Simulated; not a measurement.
# CSO under changes of volume

One of the cells (25.353 Å³/atom); the others are scaled copies at fixed shape and fractional positions:

```
S O C
1.0
     3.29399    1.90179    2.02352
    -3.29399    1.90179    2.02352
     0.00000   -3.80357    2.02352
S O C
1 1 1
Direct
  0.54100 0.54100 0.54100
  0.99149 0.99149 0.99149
  0.79770 0.79770 0.79770
```

The cell comes from a database or a generator and needn't be the stable form of this composition.

| Item | Value |
| --- | --- |
| Program | unnamed code |
| Functional | PBEsol |
| Potentials or basis | built-in PAW |
| Cutoff | 420 eV (not typed: the program's choice for these potentials) |
| k mesh | 7 × 7 × 7 |
| Occupations | fermi-dirac, width 0.05 eV |
| Spin | no spin polarisation |

| volume (Å³/atom) | energy over the lowest point (meV/atom) | pressure (GPa) | gap on the mesh (eV) | largest force (eV/Å) |
| --- | --- | --- | --- | --- |
| 23.831 | 13.42 | 3.7 | 5.05 | 1.984 |
| 24.338 | 4.34 | 2.1 | 5.00 | 1.332 |
| 24.845 | 0.00 | 0.7 | 4.95 | 0.835 |
| 25.353 | 0.01 | -0.6 | 4.91 | 1.053 |
| 25.860 | 3.89 | -1.8 | 4.86 | 1.628 |
| 26.367 | ? | ? | ? | ? |
| 26.874 | 22.08 | -3.9 | 4.76 | 2.956 |

Task: What does the run at 26.367 Å³/atom give?

Result: Energy over the lowest point 11.39 meV/atom; pressure -2.9 GPa; gap on the mesh 4.81 eV; largest force 2.314 eV/Å.

Worked out: A Birch-Murnaghan fit of order 3 (a polynomial in V^(-2/3)) to the other rows has its minimum at 25.10 Å³/atom with B0 = V·E''(V) = 64 GPa and B' = 3.7 at fixed shape and positions, which overstates the stiffness. It gives 11.37 meV/atom at 26.367 Å³/atom, against the run's 11.39, and -dE/dV = -2.9 GPa, against -2.9. A straight line through the other rows of the gap, of slope -2.39 eV per unit of ln V, gives 4.81 eV, against the run's 4.81.

Energies are extrapolated to zero smearing.

Caveats: odd divisions of the mesh miss points on the zone boundary, where band edges often lie, so the gap on the mesh can be too wide; the PAW data sets come from PBE, with cores solved anew for the run's functional, which leaves a small shift of forces and pressure; forces of over 1 eV/Å show positions far from the minimum, so gaps and moduli don't describe the material at rest (some runs).

A mesh can miss the band edges.

Cost: 7 timed runs behind this (PBEsol single point; inputs of 3 atoms) took 1.8 to 2.7 s of wall time each (median 2.5 s), on 2 threads of AMD EPYC 7R13 (Zen 3). Launch command: `dft run input.yaml --threads 2 --pin off --max-ram 5632MiB --backend cpu --events-out ev --progress --plain --runs-dir out`. The hosts were shared, so the times are rough. The program was a development build.
